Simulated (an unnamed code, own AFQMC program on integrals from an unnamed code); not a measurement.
**SiGeH₃ (doublet): quantum Monte Carlo beside coupled cluster at distance Si1–Ge2 = 5.062 Å, cc-pVDZ**

How near does AFQMC come to the top of the ladder for SiGeH₃ (doublet)?

Computed with the unnamed code, Gaussian basis, and an in-house AFQMC program on its integrals; all values are calculated. Level: cc-pVDZ, frozen cores.

To be run: PBE (unrestricted); r2SCAN (unrestricted); PBE0 (unrestricted); B3LYP (unrestricted); wB97M-V (unrestricted); B2PLYP (unrestricted); CCSD(T) on ROHF; Phaseless AFQMC, CISD trial on ROHF; Phaseless AFQMC, single-determinant trial on ROHF; CCSD(T) on UHF; Phaseless AFQMC, CISD trial on UHF.

1 further run of the same task is left out (it didn't finish).

## Step 1: The system

The geometry derives from a PBE0/def2-TZVP stationary point (not a proven minimum). One bond is set to the value named and the two fragments are kept rigid. No spin-orbit coupling is included. The filled d shell of Ge may be among the frozen orbitals whatever the setting's name suggests; the logs give the count.

5 atoms, charge 0, spin multiplicity 2.

Atoms are counted from 1 here; the program's logs count them from 0.

Bond lengths: Si1–H3 1.492 Å, Si1–H4 1.492 Å, Ge2–H5 1.595 Å. Angles: H3–Si1–H4 106.9°.

As a file:

```tsv
atom	x (Å)	y (Å)	z (Å)
Si1	0.0000	-0.2669	1.6564
Ge2	0.0000	-0.3668	-3.4046
H3	0.0000	0.9008	2.5855
H4	0.0000	-1.4943	2.5041
H5	0.0000	1.2272	-3.3414
```

## Step 2: PBE (unrestricted)

File in.yaml:

```yaml
crystal:
  periodic: [false, false, false]
  atoms:
    - {symbol: Si, position_ang: [0.000000, -0.266863, 1.656443]}
    - {symbol: Ge, position_ang: [0.000000, -0.366782, -3.404570]}
    - {symbol: H, position_ang: [0.000000, 0.900799, 2.585476]}
    - {symbol: H, position_ang: [0.000000, -1.494311, 2.504059]}
    - {symbol: H, position_ang: [0.000000, 1.227155, -3.341408]}
basis:
  gaussian: {orbitals: cc-pVDZ}
magnetization: {spin_polarized: true, initial_magnetization: 1}
hamiltonian: {xc: {name: PBE}}
output: {orbitals: {seedname: orbitals}}
```

Command:

```console
dft run in.yaml --threads 1 --pin off --events-out ev --progress --plain --max-ram 1382MiB
```

The program printed:

```text
Functional definition: PBE
  name "PBE"
  cite "Perdew, Burke & Ernzerhof, Phys. Rev. Lett. 77, 3865 (1996) doi:10.1103/PhysRevLett.77.3865"
  parent pbe
  parameter kappa = 0.804
  parameter beta = 0.06672455060314922
  exchange = pbe_x(kappa = kappa, mu = beta*pi^2/3)
  correlation = pbe_c(beta = beta)
645 factors; integrals over basis functions are off by at most 1.2e-3 eV
mean field evaluation 1: about -64419.7724 eV, gradient 1.7e1 eV
mean field evaluation 2: about -64298.4502 eV, gradient 6.0e1 eV
mean field evaluation 4: about -64425.8560 eV, gradient 5.2e0 eV
mean field evaluation 8: about -64426.1570 eV, gradient 2.9e-1 eV
mean field evaluation 16: about -64426.1900 eV, gradient 1.2e-1 eV
mean field evaluation 32: about -64426.2473 eV, gradient 1.2e-5 eV
mean field evaluation 64: about -64424.9336 eV, gradient 4.1e0 eV
mean field evaluation 96: about -64426.2458 eV, gradient 1.6e-1 eV
mean field evaluation 128: about -64422.2261 eV, gradient 1.1e1 eV
mean field evaluation 160: about -64426.2211 eV, gradient 9.8e-1 eV
mean field evaluation 192: about -64425.6776 eV, gradient 6.1e-1 eV
mean field -64426.24732347 eV, -2367.6209194585 hartree, gradient 2.5e-6 eV, S^2 0.900589; 20 other end points of the search recorded, 0 dependent functions left out
reference -64426.24736569 eV, -2367.6209210103 hartree; 25, 24 occupied and 35, 36 virtual orbitals, 645 factors
Total energy: -64426.24736569 eV, -2367.6209210103 hartree
```

Run time: 20 s. Hardware: 1 thread of Arm Neoverse V2, shared host.

From the report: ⟨S²⟩ of the determinant 0.901 (pure doublet: 0.75).

## Step 3: r2SCAN (unrestricted)

in.yaml, as its differences from that of step 2:

```diff
@@ -11,3 +11,2 @@
 magnetization: {spin_polarized: true, initial_magnetization: 1}
-hamiltonian: {xc: {name: PBE}}
-output: {orbitals: {seedname: orbitals}}
+hamiltonian: {xc: {name: r2SCAN}}
```

Same command.

The program printed:

```text
Functional definition: r2SCAN
  name "r2SCAN"
  cite "Furness, Kaplan, Ning, Perdew & Sun, J. Phys. Chem. Lett. 11, 8208 (2020) doi:10.1021/acs.jpclett.0c02405"
  cite "Furness, Kaplan, Ning, Perdew & Sun, J. Phys. Chem. Lett. 11, 9248 (2020) doi:10.1021/acs.jpclett.0c03077"
  parent r2scan
  parameter k0 = 0.174
  parameter k1 = 0.065
  parameter a1 = 4.9479
  exchange = r2scan_x(k0 = k0, k1 = k1, a1 = a1)
  correlation = r2scan_c
645 factors; integrals over basis functions are off by at most 1.2e-3 eV
mean field evaluation 1: about -64431.7717 eV, gradient 1.5e1 eV
mean field evaluation 2: about -64312.6940 eV, gradient 6.3e1 eV
mean field evaluation 4: about -64437.3838 eV, gradient 4.8e0 eV
mean field evaluation 8: about -64437.6926 eV, gradient 3.6e-1 eV
mean field evaluation 16: about -64437.6920 eV, gradient 1.1e-4 eV
mean field evaluation 32: about -64437.8163 eV, gradient 1.2e-1 eV
mean field evaluation 64: about -64437.7648 eV, gradient 7.5e-3 eV
mean field evaluation 96: about -64436.9150 eV, gradient 1.1e-3 eV
mean field evaluation 128: about -64433.6385 eV, gradient 1.1e1 eV
mean field evaluation 160: about -64436.7472 eV, gradient 4.7e0 eV
mean field -64437.84946429 eV, -2368.0472902695 hartree, gradient 6.8e-6 eV, S^2 1.177998; 19 other end points of the search recorded, 0 dependent functions left out
reference -64437.84947797 eV, -2368.0472907722 hartree; 25, 24 occupied and 35, 36 virtual orbitals, 645 factors
Total energy: -64437.84947797 eV, -2368.0472907722 hartree
```

Wall time 56 s (1 thread of Arm Neoverse V2, shared host).

From the report: ⟨S²⟩ of the determinant 1.178 (pure doublet: 0.75).

## Step 4: PBE0 (unrestricted)

in.yaml, as its differences from that of step 3:

```diff
@@ -11,2 +11,3 @@
 magnetization: {spin_polarized: true, initial_magnetization: 1}
-hamiltonian: {xc: {name: r2SCAN}}
+hamiltonian: {xc: {name: PBE0}}
+output: {orbitals: {seedname: orbitals}}
```

Same command.

The program printed:

```text
Functional definition: PBE0
  name "PBE0"
  cite "Adamo & Barone, J. Chem. Phys. 110, 6158 (1999) doi:10.1063/1.478522"
  cite "Perdew, Burke & Ernzerhof, Phys. Rev. Lett. 77, 3865 (1996) doi:10.1103/PhysRevLett.77.3865"
  parent pbe
  parameter a = 0.25
  parameter kappa = 0.804
  parameter beta = 0.06672455060314922
  exchange = (1 - a)*pbe_x(kappa = kappa, mu = beta*pi^2/3) + a*exact_x
  correlation = pbe_c(beta = beta)
645 factors; integrals over basis functions are off by at most 1.2e-3 eV
mean field evaluation 1: about -64422.8985 eV, gradient 1.4e1 eV
mean field evaluation 2: about -64356.1458 eV, gradient 4.9e1 eV
mean field evaluation 4: about -64427.6534 eV, gradient 6.6e0 eV
mean field evaluation 8: about -64428.5337 eV, gradient 6.8e-1 eV
mean field evaluation 16: about -64428.5396 eV, gradient 3.2e-4 eV
mean field evaluation 32: about -64428.5657 eV, gradient 6.7e-2 eV
mean field evaluation 64: about -64428.5457 eV, gradient 2.3e-1 eV
mean field -64428.56617885 eV, -2367.7061358219 hartree, gradient 4.7e-6 eV, S^2 1.012041; 9 other end points of the search recorded, 0 dependent functions left out
reference -64428.56621055 eV, -2367.7061369870 hartree; 25, 24 occupied and 35, 36 virtual orbitals, 645 factors
Total energy: -64428.56621055 eV, -2367.7061369870 hartree
```

Run time: 13 s. Hardware: 1 thread of Arm Neoverse V2, shared host.

From the report: ⟨S²⟩ of the determinant 1.012 (pure doublet: 0.75).

## Step 5: B3LYP (unrestricted)

in.yaml, as its differences from that of step 4:

```diff
@@ -11,3 +11,2 @@
 magnetization: {spin_polarized: true, initial_magnetization: 1}
-hamiltonian: {xc: {name: PBE0}}
-output: {orbitals: {seedname: orbitals}}
+hamiltonian: {xc: {name: B3LYP}}
```

Launched as before.

The program printed:

```text
Functional definition: B3LYP
  name "B3LYP"
  cite "Stephens, Devlin, Chabalowski & Frisch, J. Phys. Chem. 98, 11623 (1994) doi:10.1021/j100096a001"
  cite "Becke, Phys. Rev. A 38, 3098 (1988) doi:10.1103/PhysRevA.38.3098"
  cite "Lee, Yang & Parr, Phys. Rev. B 37, 785 (1988) doi:10.1103/PhysRevB.37.785"
  cite "Vosko, Wilk & Nusair, Can. J. Phys. 58, 1200 (1980) doi:10.1139/p80-159"
  parameter a0 = 0.2
  parameter ax = 0.72
  parameter ac = 0.81
  exchange = (1 - a0 - ax)*slater_x + ax*b88_x + a0*exact_x
  correlation = (1 - ac)*vwn_rpa_c + ac*lyp_c
645 factors; integrals over basis functions are off by at most 1.2e-3 eV
mean field evaluation 1: about -64435.2590 eV, gradient 1.5e1 eV
mean field evaluation 2: about -64367.6459 eV, gradient 5.0e1 eV
mean field evaluation 4: about -64440.4949 eV, gradient 6.3e0 eV
mean field evaluation 8: about -64441.2534 eV, gradient 6.2e-1 eV
mean field evaluation 16: about -64441.2588 eV, gradient 8.6e-4 eV
mean field evaluation 32: about -64441.2605 eV, gradient 1.8e-2 eV
mean field evaluation 64: about -64441.1921 eV, gradient 8.6e-5 eV
mean field evaluation 96: about -64441.2556 eV, gradient 2.6e-1 eV
mean field -64441.26058085 eV, -2368.1726464910 hartree, gradient 9.9e-6 eV, S^2 0.823472; 10 other end points of the search recorded, 0 dependent functions left out
reference -64441.26086112 eV, -2368.1726567907 hartree; 25, 24 occupied and 35, 36 virtual orbitals, 645 factors
Total energy: -64441.26086112 eV, -2368.1726567907 hartree
```

Run time: 15 s. Hardware: 1 thread of Arm Neoverse V2, shared host.

From the report: ⟨S²⟩ of the determinant 0.823 (pure doublet: 0.75).

## Step 6: wB97M-V (unrestricted)

in.yaml, as its differences from that of step 5:

```diff
@@ -11,2 +11,3 @@
 magnetization: {spin_polarized: true, initial_magnetization: 1}
-hamiltonian: {xc: {name: B3LYP}}
+hamiltonian: {xc: {name: wB97M-V}}
+output: {orbitals: {seedname: orbitals}}
```

Launched as before.

The program printed:

```text
Functional definition: wB97M-V
  name "wB97M-V"
  cite "Mardirossian & Head-Gordon, J. Chem. Phys. 144, 214110 (2016) doi:10.1063/1.4952647"
  cite "Becke, J. Chem. Phys. 107, 8554 (1997) doi:10.1063/1.475007"
  cite "Vydrov & Van Voorhis, J. Chem. Phys. 133, 244103 (2010) doi:10.1063/1.3521275"
  # Of w^i u^j: cxij and so on, Table III.
  parameter omega = 0.3/bohr
  parameter cx = 0.15
  parameter cx01 = 1.007
  parameter cx10 = 0.259
  parameter css00 = 0.443
  parameter css04 = -1.437
  parameter css10 = -4.535
  parameter css20 = -3.390
  parameter css43 = 4.278
  parameter cos00 = 1.000
  parameter cos10 = 1.358
  parameter cos20 = 2.924
  parameter cos21 = -8.812
  parameter cos60 = -1.390
  parameter cos61 = 9.142
  parameter b = 6.0
  parameter c = 0.01
  gx(w, u) = 1 - cx + cx01*u + cx10*w
  gss(w, u) = css00 + css04*u^4 + css10*w + css20*w^2 + css43*w^4*u^3
  gos(w, u) = cos00 + cos10*w + (cos20 + cos21*u)*w^2 + (cos60 + cos61*u)*w^6
  exchange = spin_sum(e_x_unif_sr(omega)*gx(b97_w, b97_u_x)) + cx*exact_x_sr(omega) + exact_x_lr(omega)
  correlation = spin_sum(e_c_pw_mod_same_spin*gss(b97_w, b97_u_same))
      + integral(e_c_pw_mod_opposite_spin*gos(b97_w_opposite, b97_u_opposite)) + vv10(b, c)
645 factors; integrals over basis functions are off by at most 1.2e-3 eV
205 factors; integrals over basis functions are off by at most 8.6e-6 eV
mean field evaluation 1: about -64430.0190 eV, gradient 1.2e1 eV
mean field evaluation 2: about -64404.6082 eV, gradient 3.3e1 eV
mean field evaluation 4: about -64433.8423 eV, gradient 3.8e0 eV
mean field evaluation 8: about -64435.2727 eV, gradient 1.1e0 eV
mean field evaluation 16: about -64435.3078 eV, gradient 6.5e-4 eV
mean field evaluation 32: about -64435.3078 eV, gradient 1.6e-6 eV
mean field -64435.30780621 eV, -2367.9538860581 hartree, gradient 7.9e-7 eV, S^2 0.752377; 2 other end points of the search recorded, 0 dependent functions left out
reference -64435.30785103 eV, -2367.9538877052 hartree; 25, 24 occupied and 35, 36 virtual orbitals, 645 factors
Total energy: -64435.30785103 eV, -2367.9538877052 hartree
```

Run time: 34 s. Hardware: 1 thread of Arm Neoverse V2, shared host; peak memory 0.28 GiB.

From the report: ⟨S²⟩ of the determinant 0.752 (pure doublet: 0.75).

## Step 7: B2PLYP (unrestricted)

in.yaml, as its differences from that of step 6:

```diff
@@ -11,3 +11,3 @@
 magnetization: {spin_polarized: true, initial_magnetization: 1}
-hamiltonian: {xc: {name: wB97M-V}}
-output: {orbitals: {seedname: orbitals}}
+hamiltonian: {xc: {name: B2PLYP}}
+correlation: {electrons: outside_noble_gas}
```

The command is unchanged.

The program printed:

```text
Functional definition: B2PLYP
  name "B2PLYP"
  cite "Grimme, J. Chem. Phys. 124, 034108 (2006) doi:10.1063/1.2148954"
  cite "Becke, Phys. Rev. A 38, 3098 (1988) doi:10.1103/PhysRevA.38.3098"
  cite "Lee, Yang & Parr, Phys. Rev. B 37, 785 (1988) doi:10.1103/PhysRevB.37.785"
  parameter a = 0.53
  parameter c = 0.27
  exchange = (1 - a)*b88_x + a*exact_x
  correlation = (1 - c)*lyp_c + c*(mp2_os + mp2_ss)
645 factors; integrals over basis functions are off by at most 1.2e-3 eV
mean field evaluation 1: about -64417.6198 eV, gradient 1.2e1 eV
mean field evaluation 2: about -64417.6254 eV, gradient 1.2e1 eV
mean field evaluation 4: about -64421.5847 eV, gradient 3.4e0 eV
mean field evaluation 8: about -64422.9360 eV, gradient 5.6e-1 eV
mean field evaluation 16: about -64422.9400 eV, gradient 6.6e-4 eV
mean field evaluation 32: about -64422.9675 eV, gradient 2.9e-1 eV
mean field evaluation 64: about -64422.9091 eV, gradient 1.8e0 eV
mean field evaluation 96: about -64422.3386 eV, gradient 2.3e-3 eV
mean field -64422.97372477 eV, -2367.5006169253 hartree, gradient 6.8e-8 eV, S^2 1.027836; 9 other end points of the search recorded, 0 dependent functions left out
19 core orbitals not correlated: weight in the atoms' cores, before any rotation towards them, 0.999 or more for the frozen orbitals, at most 0.000 for the correlated occupied ones
reference -64422.97390072 eV, -2367.5006233913 hartree; 6, 5 occupied and 35, 36 virtual orbitals, 645 factors
second order -4.92447372 eV of doubles, -0.00000000 eV of singles
Total energy: -64424.30350862 eV, -2367.5494855805 hartree
```

Wall time 18 s (1 thread of Arm Neoverse V2, shared host).

From the report: ⟨S²⟩ of the determinant 1.028 (pure doublet: 0.75).

## Step 8: CCSD(T) on ROHF

in.yaml, as its differences from that of step 7:

```diff
@@ -10,4 +10,3 @@
   gaussian: {orbitals: cc-pVDZ}
-magnetization: {spin_polarized: true, initial_magnetization: 1}
-hamiltonian: {xc: {name: B2PLYP}}
-correlation: {electrons: outside_noble_gas}
+magnetization: {spin_polarized: false, initial_magnetization: 1}
+correlation: {method: ccsd_t, electrons: outside_noble_gas, hamiltonian_folder: ham}
```

Launched as before.

The program printed:

```text
Functional definition: HF
  name "HF"
  cite "Fock, Z. Phys. 61, 126 (1930) doi:10.1007/BF01340294"
  parent pbe
  exchange = exact_x
  correlation = 0
645 factors; integrals over basis functions are off by at most 1.2e-3 eV
mean field evaluation 1: about -64373.6328 eV, gradient 1.5e1 eV
mean field evaluation 2: about -64373.6418 eV, gradient 1.5e1 eV
mean field evaluation 4: about -64377.6684 eV, gradient 1.1e1 eV
mean field evaluation 8: about -64378.7152 eV, gradient 4.9e-1 eV
mean field evaluation 16: about -64373.6328 eV, gradient 1.5e1 eV
mean field evaluation 32: about -64375.8221 eV, gradient 1.1e0 eV
mean field evaluation 64: about -64378.6814 eV, gradient 2.6e-1 eV
mean field evaluation 96: about -64373.1736 eV, gradient 1.0e1 eV
mean field evaluation 128: about -64374.2592 eV, gradient 9.3e0 eV
mean field evaluation 160: about -64378.6417 eV, gradient 1.8e-3 eV
mean field evaluation 192: about -64374.7998 eV, gradient 3.9e-3 eV
mean field evaluation 224: about -64373.9693 eV, gradient 6.2e-3 eV
mean field evaluation 256: about -64372.2744 eV, gradient 8.2e-1 eV
mean field evaluation 288: about -64372.3562 eV, gradient 8.5e-2 eV
mean field evaluation 320: about -64372.4202 eV, gradient 1.7e1 eV
mean field evaluation 352: about -64374.9477 eV, gradient 3.3e-1 eV
mean field evaluation 384: about -64372.3511 eV, gradient 4.8e-1 eV
mean field evaluation 416: about -64373.4365 eV, gradient 1.5e-1 eV
mean field evaluation 448: about -64372.8517 eV, gradient 3.6e-1 eV
mean field evaluation 480: about -64374.8660 eV, gradient 1.2e-3 eV
mean field evaluation 512: about -64375.7639 eV, gradient 1.5e0 eV
mean field evaluation 544: about -64373.9693 eV, gradient 1.2e-3 eV
mean field -64378.71917784 eV, -2365.8742923223 hartree, gradient 9.1e-6 eV, S^2 0.750000; 9 other end points of the search recorded, 0 dependent functions left out
mean field evaluation 576: about -64378.9999 eV, gradient 4.0e-4 eV
mean field evaluation 608: about -64378.8145 eV, gradient 5.7e-5 eV
mean field evaluation 640: about -64378.6609 eV, gradient 1.6e-6 eV
mean field evaluation 672: about -64378.8145 eV, gradient 1.1e-3 eV
mean field evaluation 704: about -64378.0720 eV, gradient 4.2e0 eV
mean field evaluation 736: about -64378.6583 eV, gradient 4.5e-1 eV
mean field evaluation 768: about -64377.8266 eV, gradient 8.5e-1 eV
mean field evaluation 800: about -64377.8383 eV, gradient 4.3e-2 eV
mean field evaluation 832: about -64378.6422 eV, gradient 4.7e-3 eV
determinant -64378.71917784 eV, -2365.8742923223 hartree, with singles and doubles -64384.20708081 eV, -2366.0759690369 hartree
determinant -64378.64167072 eV, -2365.8714439884 hartree, with singles and doubles -64384.14784660 eV, -2366.0737922196 hartree
determinant -64375.85080847 eV, -2365.7688816924 hartree, with singles and doubles -64382.47473336 eV, -2366.0123064421 hartree
determinant -64375.71424721 eV, -2365.7638631585 hartree, with singles and doubles -64381.81556442 eV, -2365.9880824305 hartree
determinant -64378.71917784 eV, -2365.8742923223 hartree, with singles and doubles -64384.20673772 eV, -2366.0759564286 hartree
determinant -64378.64167072 eV, -2365.8714439884 hartree, with singles and doubles -64384.14822255 eV, -2366.0738060356 hartree
determinant -64378.70095892 eV, -2365.8736227895 hartree, with singles and doubles -64384.20682183 eV, -2366.0759595193 hartree
determinant -64378.70095892 eV, -2365.8736227895 hartree, with singles and doubles -64384.20669831 eV, -2366.0759549800 hartree
unrestricted determinant -64378.99987026 eV, -2365.8846075786 hartree, S^2 1.2879
19 core orbitals not correlated: weight in the atoms' cores, before any rotation towards them, 1.000 or more for the frozen orbitals, at most 0.000 for the correlated occupied ones
reference -64378.71917784 eV, -2365.8742923223 hartree; 6, 5 occupied and 35, 36 virtual orbitals, 645 factors
second order -4.08266012 eV of doubles, -0.05506135 eV of singles
cycle   1  -5.48755895 eV  change    9.4e-7 eV  update   1.6e-6
perturbative correction -0.10168682 eV, -0.0037369218 hartree
Total energy: -64384.30842361 eV, -2366.0796933159 hartree
```

Run time: 22 s. Hardware: 1 thread of Arm Neoverse V2, shared host.

From the report: correlation -5.5892 eV; T1 0.016; largest double amplitude 0.12.

This run also writes the integrals to the folder ham.

## Step 9: Phaseless AFQMC, CISD trial on ROHF

It reads the integrals that the CCSD(T) run on this determinant wrote.

Command:

```console
afqmc ham --method phaseless --trial cisd --walkers 60 --populations 1 --least-time 40 --time-step 0.005 --steps-per-block 50 --equilibration-blocks 40 --max-blocks 300 --target-error 0.0008 --factor-cut 1e-05 --start spin_pure --seed 5945 --release-times 0.24,0.51,0.99,1.62,2.4 --release-step 0.03 --release-every 4 --taylor-order 6
```

The program printed:

```text
orbitals 41  electrons 6 5  factors 289 of 645
reference energy -2365.87429232 Eh
CCSD correlation -0.20166364 Eh in 15 cycles, weight of the determinant in the CISD state 0.8522
energy of the start -2366.075951 Eh
 block  time / (1/Eh)  mean weight  energy / Eh
     1     0.250  1.0001  -2366.072043
     2     0.500  0.9997  -2366.072165
     3     0.750  0.9987  -2366.072750
     4     1.000  1.0007  -2366.074706
     5     1.250  1.0006  -2366.075414
     6     1.500  1.0013  -2366.075813
     7     1.750  1.0015  -2366.075317
     8     2.000  0.9979  -2366.075866
     9     2.250  1.0003  -2366.077352
    10     2.500  1.0001  -2366.076382
    11     2.750  0.9990  -2366.076915
    16     4.000  0.9997  -2366.078557
    21     5.250  0.9990  -2366.083894
    26     6.500  1.0018  -2366.084821
    31     7.750  1.0004  -2366.083378
    36     9.000  1.0005  -2366.081020
    41    10.250  1.0001  -2366.087363
    46    11.500  1.0022  -2366.080089
    51    12.750  1.0013  -2366.083444
    56    14.000  1.0001  -2366.079827
    61    15.250  1.0005  -2366.081195
    66    16.500  1.0006  -2366.080625
    71    17.750  0.9985  -2366.081655
    76    19.000  1.0010  -2366.077081
    81    20.250  1.0024  -2366.077900
    86    21.500  1.0021  -2366.088692
    91    22.750  0.9991  -2366.078549
    96    24.000  0.9995  -2366.080948
   101    25.250  1.0019  -2366.079515
   106    26.500  0.9989  -2366.078755
   111    27.750  0.9999  -2366.079162
   116    29.000  1.0030  -2366.076257
   121    30.250  0.9997  -2366.078359
   126    31.500  1.0020  -2366.079987
   131    32.750  0.9999  -2366.083426
   136    34.000  0.9984  -2366.074853
   141    35.250  1.0000  -2366.077401
   146    36.500  0.9987  -2366.080620
   151    37.750  0.9972  -2366.076925
   156    39.000  1.0007  -2366.081594
   161    40.250  0.9993  -2366.083320
   166    41.500  0.9986  -2366.081553
   171    42.750  1.0004  -2366.084385
   176    44.000  1.0000  -2366.082069
   181    45.250  1.0001  -2366.080112
   186    46.500  1.0007  -2366.079161
   191    47.750  0.9988  -2366.077593
   196    49.000  1.0008  -2366.076763
blocks merged  error / Eh  count
     1  0.000240  160
     2  0.000290  80
     4  0.000366  40
     8  0.000393  20
    16  0.000458  10
released: time / (1/Eh)  energy / Eh  error  mean overlap
  0.24  -2366.080268  0.000517  1.0003
  0.51  -2366.080632  0.000478  1.0036
  0.99  -2366.081371  0.000486  0.9853
  1.62  -2366.080768  0.000580  0.9729
  2.40  -2366.081231  0.000772  0.9636
energy -2366.080314 +/- 0.000393 Eh
```

Hardware: 1 thread of Arm Neoverse V2, shared host.

Energy -64384.3253 ± 0.0107 eV. Caveats: constraint bias not in the error.

[end of part 1 of 2]
